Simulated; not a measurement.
# TaMo4: from a guess to a relaxed structure, part 3 of 3

The task: take a trial cell of TaMo4 to zero force and stress.

DFT PBE, scalar-relativistic, plane waves, PAW.

## Step 6: Variant: mp_grid.grid [7, 7, 7], hubbard.sites [{species: Ta, l: d, u_eff: 5.0}], hubbard.double_counting fll, lower_state_search standard

input.yaml

```yaml
crystal:
  lattice:
    - [-2.9348895878, 2.9348895878, 2.9348895878]
    - [2.9348895878, -2.9348895878, 2.9348895878]
    - [2.9348895878, 2.9348895878, -2.9348895878]
  atoms:
    - { symbol: Ta, position: [0.0, 0.0, 0.0] }
    - { symbol: Mo, position: [0.0, 0.0, 0.5] }
    - { symbol: Mo, position: [0.0, 0.5, 0.0] }
    - { symbol: Mo, position: [0.5, 0.0, 0.0] }
    - { symbol: Mo, position: [0.5, 0.5, 0.5] }
basis:
  ecutwfc: 420
kpoints:
  mp_grid: { grid: [7, 7, 7] }
hamiltonian:
  xc: pbe
  hubbard: { sites: [{ species: Ta, l: d, u_eff: 5.0 }], double_counting: fll }
scf:
  occupations: { method: gaussian, width: 0.1 }
  lower_state_search: standard
output:
  forces: true
  eigenvalues: true
  stress: true
relax:
  adjacent_minimum: "off"
  f_tol: 0.01
  max_steps: 80
  cell: { stress_tol: 0.05 }
```

The run is started by

```console
$ dft run input.yaml --threads 1 --pin off --max-ram 2560MiB --backend cpu --events-out ev --progress --plain --runs-dir out
```

Standard output:

```text
Warning: RAYON_NUM_THREADS=1 ignored (pool sized by the plan → 1); use --threads N
The last accepted step is kept in <dir> (removed where the run ends without a failure and the disk answers)
Ta: projections on atomic orbitals take those of the free atom [Kr 4d10 4f14] 5s2 5p6 5d3 6s2, of charge +0.00 (hamiltonian.pseudopotentials.projection_atoms); the dataset's partial waves leave at most 6.0e-5 of an orbital's norm unspanned inside its sphere
Mo: projections on atomic orbitals take those of the free atom [Ar 3d10] 4s2 4p6 4d5 5s1, of charge +0.00 (hamiltonian.pseudopotentials.projection_atoms); the dataset's partial waves leave at most 6.0e-6 of an orbital's norm unspanned inside its sphere
Engine: dft, x86_64-unknown-linux-gnu
Pseudopotentials: kind: paw
Pseudopotential: Ta, paw, valence charge 13, recommended cutoff 420 eV (normal), Ta.paw
Pseudopotential: Mo, paw, valence charge 14, recommended cutoff 420 eV (normal), Mo.paw
Functional definition: PBE
  parameter kappa = 0.804
  parameter beta = 0.06672455060314922
  exchange = pbe_x(kappa = kappa, mu = beta*pi^2/3)
  correlation = pbe_c(beta = beta)
Crystal: 5 atoms, lattice volume = 101.120 Å³
Basis set: ecut = 420 eV, 1985 PW (Γ), exchange–correlation on 72×72×72 points (8 copies of the dense FFT grid, shifted against one another)
Bands: 42, of which v1, the nominal top of the filled ones, is band 35 counted from 1 (34 counted from 0)
Symmetry: 48 space group operations
Space group: Im-3m (ITA 229), of the structure as read, at distance tolerance 4.7e-5 Å
k-points: 20 of 343
Non-local potential: Ta, projectors of the file, l = 0: 3, l = 1: 2, l = 2: 2, l = 3: 1
Non-local potential: Mo, projectors of the file, l = 0: 3, l = 1: 2, l = 2: 2, l = 3: 1
PAW form: soft (Blöchl's): semilocal exchange-correlation on the pseudo side does not see the compensation charge
PAW one-centre angular grid: Ta, 590 points (default); XC on 64 Gauss nodes
PAW one-centre angular grid: Mo, 590 points (default); XC on 64 Gauss nodes
Initial density: superposition of atomic densities (chi_scale 0.1, normalization cell, long waves kept (reshape's long-wave potential 0.00 eV rms))
Initial wavefunctions: pseudopotential atomic-orbital guess
Functional: x = pbe(κ = 0.804, μ = 0.2195149727645171), c = pbe(β = 0.06672455060314922)
SCF iter   1: F=—  HF=-29750.580932 eV  |F-HF|=—  |Δ(HF+E_count)|=         —  Δρ=1.50e-1  dr2=5.09e1  ethr=3.10e-3  ⟨swp⟩=4.7  Hψ=3272  notcnv=0
preconditioner: auto → Kerker (q_TF=auto, 2.560 Å⁻¹)  [metal: Δε(μ)=0.078 eV  Ē_g=4.114 eV  σ=0.100 eV  W_gap=0.41  n_scr=18 (ndim 8)  ℏωp=19.9 eV  f_vac=0.000  D(μ)=3.55/eV (n_scr^D=18)]
SCF iter   2: F=—  HF=-29742.705735 eV  |F-HF|=—  |Δ(HF+E_count)|=    7.88e0  Δρ=4.46e-2  dr2=3.11e0  ethr=3.10e-3  ⟨swp⟩=3.1  Hψ=2020  notcnv=0  defer=34
SCF iter   3: F=—  HF=-29742.157184 eV  |F-HF|=—  |Δ(HF+E_count)|=   5.49e-1  Δρ=1.75e-2  dr2=2.28e-1  ethr=3.10e-3  ⟨swp⟩=2.2  Hψ=1389  notcnv=0  defer=36
SCF iter   4: F=—  HF=-29742.206927 eV  |F-HF|=—  |Δ(HF+E_count)|=   4.97e-2  Δρ=5.03e-3  dr2=2.92e-2  ethr=3.30e-4  ⟨swp⟩=2.0  Hψ=1248  notcnv=0  defer=36
SCF iter   5: F=—  HF=-29742.201571 eV  |F-HF|=—  |Δ(HF+E_count)|=   5.36e-3  Δρ=1.38e-3  dr2=1.63e-3  ethr=4.23e-5  ⟨swp⟩=2.0  Hψ=1137  notcnv=0  defer=36
SCF iter   6: F=—  HF=-29742.202129 eV  |F-HF|=—  |Δ(HF+E_count)|=   5.58e-4  Δρ=6.37e-4  dr2=1.00e-3  ethr=2.37e-6  ⟨swp⟩=2.3  Hψ=1430  notcnv=0  defer=36
SCF iter   7: F=—  HF=-29742.202011 eV  |F-HF|=—  |Δ(HF+E_count)|=   1.18e-4  Δρ=1.00e-4  dr2=1.77e-5  ethr=1.45e-6  ⟨swp⟩=2.0  Hψ=1063  notcnv=0  defer=36
SCF iter   8: F=—  HF=-29742.202009 eV  |F-HF|=—  |Δ(HF+E_count)|=   2.20e-6  Δρ=2.03e-5  dr2=4.37e-7  ethr=2.56e-8  ⟨swp⟩=2.0  Hψ=1127  notcnv=0  defer=36
SCF iter   9: F=-29742.202009 eV  HF=-29742.202009 eV  |F-HF|=6.93e-9  |Δ(HF+E_count)|=   3.43e-8  Δρ=6.27e-6  dr2=4.67e-8  ethr=1.45e-10  ⟨swp⟩=11.0  Hψ=3594  notcnv=0
SCF 1 converged in 9 iterations: F = -29742.202009 eV  dr2 = 4.67e-8
relax step   1: F+E_penalty+E_count = -29742.20200924 eV  Δ(F+E_penalty+E_count) = +0.000e0 eV  max|allowed force component| = 1.241e-28 eV/Å  Δτ_max = 0.0000 Å  P = -0.201 GPa  Ω = 101.120 Å³  (9 SCF iters, dr2 threshold 1.00e-7 eV, accepted)
Crystal: 5 atoms, lattice volume = 100.813 Å³
Initial density: handed on by an earlier stage of this run
Initial wavefunctions: those handed on with the density
iter 1 solved again at ethr=1.05e-6 eV; its pass at ethr=3.10e-3 eV (dr2=7.25e-4 eV) is discarded
SCF iter   1: F=—  HF=-29742.202158 eV  |F-HF|=—  |Δ(HF+E_count)|=         —  Δρ=5.01e-4  dr2=7.32e-4  ethr=1.05e-6  ⟨swp⟩=2.8  Hψ=3758  notcnv=0
preconditioner: auto → Kerker (q_TF=auto, 2.561 Å⁻¹)  [metal: Δε(μ)=0.037 eV  Ē_g=3.317 eV  σ=0.100 eV  W_gap=0.21  n_scr=18 (ndim 8)  ℏωp=19.9 eV  f_vac=0.000  D(μ)=7.28/eV (n_scr^D=78)]
SCF iter   2: F=—  HF=-29742.202059 eV  |F-HF|=—  |Δ(HF+E_count)|=   9.87e-5  Δρ=1.75e-4  dr2=8.80e-5  ethr=1.05e-6  ⟨swp⟩=2.0  Hψ=1038  notcnv=0
SCF iter   3: F=—  HF=-29742.202043 eV  |F-HF|=—  |Δ(HF+E_count)|=   1.63e-5  Δρ=6.32e-5  dr2=5.74e-6  ethr=1.28e-7  ⟨swp⟩=2.0  Hψ=1061  notcnv=0
SCF iter   4: F=—  HF=-29742.202044 eV  |F-HF|=—  |Δ(HF+E_count)|=   1.21e-6  Δρ=2.05e-5  dr2=6.06e-7  ethr=8.32e-9  ⟨swp⟩=2.3  Hψ=1316  notcnv=0
SCF iter   5: F=—  HF=-29742.202044 eV  |F-HF|=—  |Δ(HF+E_count)|=   1.58e-8  Δρ=7.09e-6  dr2=1.23e-7  ethr=1.46e-10  ⟨swp⟩=5.6  Hψ=2972  notcnv=0
SCF iter   6: F=-29742.202044 eV  HF=-29742.202044 eV  |F-HF|=4.18e-9  |Δ(HF+E_count)|=   1.06e-8  Δρ=1.82e-6  dr2=7.11e-9  ethr=1.46e-10  ⟨swp⟩=4.0  Hψ=2464  notcnv=0
SCF 2 converged in 6 iterations: F = -29742.202044 eV  dr2 = 7.11e-9
relax step   2: F+E_penalty+E_count = -29742.20204374 eV  Δ(F+E_penalty+E_count) = -3.450e-5 eV  max|allowed force component| = 1.020e-29 eV/Å  Δτ_max = 0.0000 Å  P = +0.246 GPa  Ω = 100.813 Å³  energy of the carried Pulay correction = +7.651e-5 eV  (6 SCF iters, dr2 threshold 1.01e-7 eV, rejected (line search))
Crystal: 5 atoms, lattice volume = 100.981 Å³
iter 1 solved again at ethr=3.16e-7 eV; its pass at ethr=3.10e-3 eV (dr2=2.18e-4 eV) is discarded
SCF iter   1: F=—  HF=-29742.202168 eV  |F-HF|=—  |Δ(HF+E_count)|=         —  Δρ=2.75e-4  dr2=2.20e-4  ethr=3.16e-7  ⟨swp⟩=2.8  Hψ=3774  notcnv=0
preconditioner: auto → Kerker (q_TF=auto, 2.561 Å⁻¹)  [metal: Δε(μ)=0.036 eV  Ē_g=3.308 eV  σ=0.100 eV  W_gap=0.20  n_scr=18 (ndim 8)  ℏωp=19.9 eV  f_vac=0.000  D(μ)=7.32/eV (n_scr^D=78)]
SCF iter   2: F=—  HF=-29742.202142 eV  |F-HF|=—  |Δ(HF+E_count)|=   2.64e-5  Δρ=9.64e-5  dr2=2.65e-5  ethr=3.16e-7  ⟨swp⟩=2.0  Hψ=1039  notcnv=0
SCF iter   3: F=—  HF=-29742.202135 eV  |F-HF|=—  |Δ(HF+E_count)|=   7.09e-6  Δρ=3.44e-5  dr2=1.64e-6  ethr=3.84e-8  ⟨swp⟩=2.0  Hψ=1072  notcnv=0
SCF iter   4: F=—  HF=-29742.202130 eV  |F-HF|=—  |Δ(HF+E_count)|=   4.26e-6  Δρ=1.10e-5  dr2=1.72e-7  ethr=2.38e-9  ⟨swp⟩=2.3  Hψ=1301  notcnv=0
SCF iter   5: F=—  HF=-29742.202130 eV  |F-HF|=—  |Δ(HF+E_count)|=   5.30e-9  Δρ=3.59e-6  dr2=3.20e-8  ethr=2.49e-10  ⟨swp⟩=2.0  Hψ=1177  notcnv=0
SCF iter   6: F=—  HF=-29742.202130 eV  |F-HF|=—  |Δ(HF+E_count)|=   2.72e-9  Δρ=8.75e-7  dr2=1.63e-9  ethr=4.64e-11  ⟨swp⟩=2.0  Hψ=1083  notcnv=0
SCF iter   7: F=-29742.202130 eV  HF=-29742.202130 eV  |F-HF|=2.18e-11  |Δ(HF+E_count)|=  1.46e-10  Δρ=1.89e-7  dr2=4.34e-11  ethr=1.00e-12  ⟨swp⟩=3.4  Hψ=3322  notcnv=0
SCF 3 converged in 7 iterations: F = -29742.202130 eV  dr2 = 4.34e-11
relax step   3: F+E_penalty+E_count = -29742.20213045 eV  Δ(F+E_penalty+E_count) = -1.212e-4 eV  max|allowed force component| = 1.210e-29 eV/Å  Δτ_max = 0.0000 Å  P = -0.000 GPa  Ω = 100.981 Å³  energy of the carried Pulay correction = +3.444e-5 eV  (7 SCF iters, accepted)
Initial wavefunctions: pseudopotential atomic-orbital guess (no wavefunctions were taken with the density)
iter 1 solved again at ethr=2.25e-8 eV; its pass at ethr=3.10e-3 eV (dr2=1.55e-5 eV) is discarded
SCF iter   1: F=—  HF=-29742.202071 eV  |F-HF|=—  |Δ(HF+E_count)|=         —  Δρ=4.54e-6  dr2=3.05e-9  ethr=2.25e-8  ⟨swp⟩=3.9  Hψ=5817  notcnv=0
preconditioner: auto → Kerker (q_TF=auto, 2.561 Å⁻¹)  [metal: Δε(μ)=0.037 eV  Ē_g=3.309 eV  σ=0.100 eV  W_gap=0.21  n_scr=18 (ndim 8)  ℏωp=19.9 eV  f_vac=0.000  D(μ)=7.31/eV (n_scr^D=78)]
SCF iter   2: F=—  HF=-29742.202071 eV  |F-HF|=—  |Δ(HF+E_count)|=   1.22e-7  Δρ=2.45e-6  dr2=8.53e-10  ethr=4.42e-12  ⟨swp⟩=3.1  Hψ=1779  notcnv=0
SCF iter   3: F=-29742.202071 eV  HF=-29742.202071 eV  |F-HF|=1.46e-11  |Δ(HF+E_count)|=  4.66e-10  Δρ=2.55e-7  dr2=4.28e-11  ethr=1.00e-12  ⟨swp⟩=4.5  Hψ=3598  notcnv=0
SCF 4 converged in 3 iterations: F = -29742.202071 eV  dr2 = 4.28e-11
relax step   4: F+E_penalty+E_count = -29742.20207127 eV  Δ(F+E_penalty+E_count) = +5.918e-5 eV  max|allowed force component| = 1.178e-29 eV/Å  Δτ_max = 0.0000 Å  P = -0.000 GPa  Ω = 100.981 Å³  stress off target by 2.15e-4 GPa  SCF on the basis re-selected at this cell (its energy is not comparable with the rows above)  (3 SCF iters)
basis re-selected at this cell: Δ(F+E_penalty+E_count) = +5.918e-5 eV, ΔP = +0.000 GPa vs the last step (what re-selecting the basis moved, of the pressure what is left beyond the Pulay correction that the steps carried, after the strain that the cell walked since its last selection, with what the two solves' SCF thresholds leave and, on support functions, any second-order correction that the steps lacked; it is no measure of the basis error at this ecutwfc). This SCF's stress stands 2.15e-4 GPa from its target on what of the cell is left free (relax.cell.stress_tol is 5.00e-2 GPa) and its largest allowed force component is 1.18e-29 eV/Å (relax.f_tol is 1.00e-2 eV/Å): within both
SCF converged after 3 iterations
Free energy (F): -29742.202071 eV
Harris-Foulkes:  -29742.202071 eV  (|F-HF|=1.46e-11)
Internal energy: -29742.165508 eV  (E = F + TS)
E sigma→0 (E₀):  -29742.183790 eV
Entropy (-TS):   -0.036563 eV (-7.313 meV/atom)
Fermi energy:    15.468611 eV
--- Per-component energies (eV) ---
  E_band       = -655.700942
  E_kinetic    = 2127.144685
  E_local      = -5205.274853  (includes V_loc(G=0)·N_el)
  E_nonlocal   = 598.243821
  E_hartree    = 1813.470493
  E_xc         = -945.695576
  E_vxc        = -1110.991581  (∫ρ·V_xc dr)
  E_hubbard    = 5.996198  (on-site DFT+U / exact-exchange correction)
  E_vhub       = 1.725443  (the Hubbard potential's part of the band-sum identity)
  E_paw        = -21205.442882  (= ΣΔE_a)
  E_vpaw       = -693.489575  (= ΣTr[D̂ρ^β])
  E_aug_tail   = 0.000319  (compensation charges beyond the density's cutoff)
  E_ewald      = -6930.607713
  E_smearing   = -0.036563  (= −TS)
  E_closure    = 0.000000  (closes the sum)
  Σ components = -29742.202071   (vs F -29742.202071, Δ=0.00e0)
--- Forces (eV/Å), atoms counted from 1 ---
  atom   1  Ta     0.00000000    -0.00000000     0.00000000
  atom   2  Mo     0.00000000    -0.00000000     0.00000000
  atom   3  Mo     0.00000000    -0.00000000     0.00000000
  atom   4  Mo     0.00000000    -0.00000000     0.00000000
  atom   5  Mo     0.00000000    -0.00000000     0.00000000
  max |Σ_I F_I| component: 1.30e-28 eV/Å
--- Stress (GPa, compression-positive) ---
       -0.000215       0.000000      -0.000000
        0.000000      -0.000215      -0.000000
       -0.000000      -0.000000      -0.000215
  P = ⅓ Tr σ = -0.0002 GPa (-0.002 kbar)
--- Band table (eV; the first three rows and the last of 20) ---
  k-point 0: bands = ["-51.7723", "-45.3105", "-45.2162", "-45.2162", "-45.2162", "-20.2557", "-20.2557", "-20.2557", "-19.5799", "-19.5799", "-19.5799", "-19.2112", "-19.2112", "-19.2112", "-19.0777", "-19.0603", "-19.0603", "-17.7511", "-17.7511", "-17.7511", "9.1027", "10.8367", "10.8367", "11.4524", "11.4524", "11.4524", "11.7669", "12.6374", "12.6374", "14.7605", "14.7605", "14.7605", "16.2823", "16.2823", "16.2823", "17.5514", "17.5514", "17.5514", "19.1210", "19.1210", "19.1210", "19.2917"]
  k-point 1: bands = ["-51.7719", "-45.3067", "-45.2217", "-45.2175", "-45.2161", "-20.2468", "-20.1947", "-20.1651", "-19.5701", "-19.5692", "-19.5541", "-19.2323", "-19.2253", "-19.2037", "-19.1043", "-19.0860", "-19.0680", "-17.8639", "-17.7995", "-17.7514", "9.3512", "10.9997", "11.0257", "11.5471", "11.5822", "11.7291", "11.9463", "12.7522", "12.7765", "14.6502", "14.7281", "14.9324", "15.9195", "16.1253", "16.2122", "17.2142", "17.3817", "17.4167", "17.6652", "18.1378", "18.1816", "18.5453"]
  k-point 2: bands = ["-51.7710", "-45.2957", "-45.2363", "-45.2202", "-45.2158", "-20.2268", "-20.0322", "-19.9206", "-19.5430", "-19.5373", "-19.4820", "-19.2879", "-19.2653", "-19.2117", "-19.1655", "-19.1580", "-19.0836", "-18.1550", "-17.9096", "-17.7520", "9.9659", "11.4050", "11.5741", "11.7678", "11.9174", "12.5007", "12.5302", "13.0809", "13.1645", "14.3780", "14.6632", "15.0291", "15.3949", "15.6937", "15.9967", "16.2151", "16.3460", "16.8009", "17.0063", "17.1397", "17.2926", "17.4330"]
  k-point 19: bands = ["-51.7682", "-45.2742", "-45.2696", "-45.2696", "-45.1751", "-19.7389", "-19.6300", "-19.6153", "-19.5857", "-19.5857", "-19.5298", "-19.1901", "-19.1901", "-19.1240", "-19.1112", "-19.1112", "-19.0997", "-18.4999", "-18.4735", "-18.4735", "12.2381", "12.5471", "12.5471", "12.9089", "13.1504", "13.1504", "13.1534", "13.3639", "13.3639", "13.9299", "14.1242", "14.2995", "15.3818", "15.3818", "15.5798", "15.8432", "15.9555", "15.9555", "16.2286", "16.7815", "16.7815", "17.5997"]
Occupation matrices written to <dir>
--- Relaxed structure (3 steps of the walk, 2 accepted, 1 SCFs on fresh bases) ---
  F+E_penalty+E_count = -29742.20207127 eV   max|allowed force component| = 1.178e-29 eV/Å   (the final SCF, on the basis selected at the relaxed cell)
  cell:  # Å, volume = 100.9814 Å³
    - [-2.933552224440487, 2.933552224440487, 2.933552224440487]
    - [2.933552224440487, -2.933552224440487, 2.933552224440487]
    - [2.933552224440487, 2.933552224440487, -2.933552224440487]
  atoms:
    - { symbol: Ta, position: [-1.625733488089274e-47, -3.6648944215243866e-47, -3.6307011741649564e-47] }
    - { symbol: Mo, position: [0.0, 0.0, 0.5] }
    - { symbol: Mo, position: [0.0, 0.5, 0.0] }
    - { symbol: Mo, position: [0.5, 0.0, 0.0] }
    - { symbol: Mo, position: [0.5, 0.5, 0.5] }
```

Wall time 28 s (1 thread of Intel Xeon at 2.70GHz, shared host); peak memory 0.49 GiB.

| run | ending | energy change | pressure (GPa) | gap (eV) | force (eV/Å) | cycles | time |
| --- | --- | --- | --- | --- | --- | --- | --- |
| step 5 | converged | 0 | 0.0 | 0.00 | 0.00 | - | 51 s |
| variant | converged | +1.21 eV/atom (U changed: no physical gain or loss) | 0.0 | 0.00 | 0.00 | - | 28 s |

Changing the k-point mesh, Hubbard U and search for lower states moves the energy by +1.21 eV/atom, and the final volume goes from 100.54 to 100.98 Å³. The U term adds an energy of its own, so the shift says nothing about which run is better.

## Step 7: Outcome

This closing draws on all 3 parts. Changes of volume or cell count from the first structure of part 1.

| quantity | value |
| --- | --- |
| symmetry at the end (tolerance 0.05 Å) | space group Im-3m (No. 229) |
| conventional cell | a = 5.859 Å, b = 5.859 Å, c = 5.859 Å, α = 90.00°, β = 90.00°, γ = 90.00° |
| volume | 20.11 Å³/atom |
| energy over the elements | +1.62 eV/atom |
| gap on the mesh | none (metal) |

In words: The space group Im-3m (No. 229) is kept, and the volume per atom grows by 10.9 % from the first guess. The formation energy is positive, so the separate elements lie lower. No finished test with a distortion of lower symmetry is shown, so the end may be a saddle point. The runs treat Ta without spin-orbit coupling. Other magnetic orders were not searched.
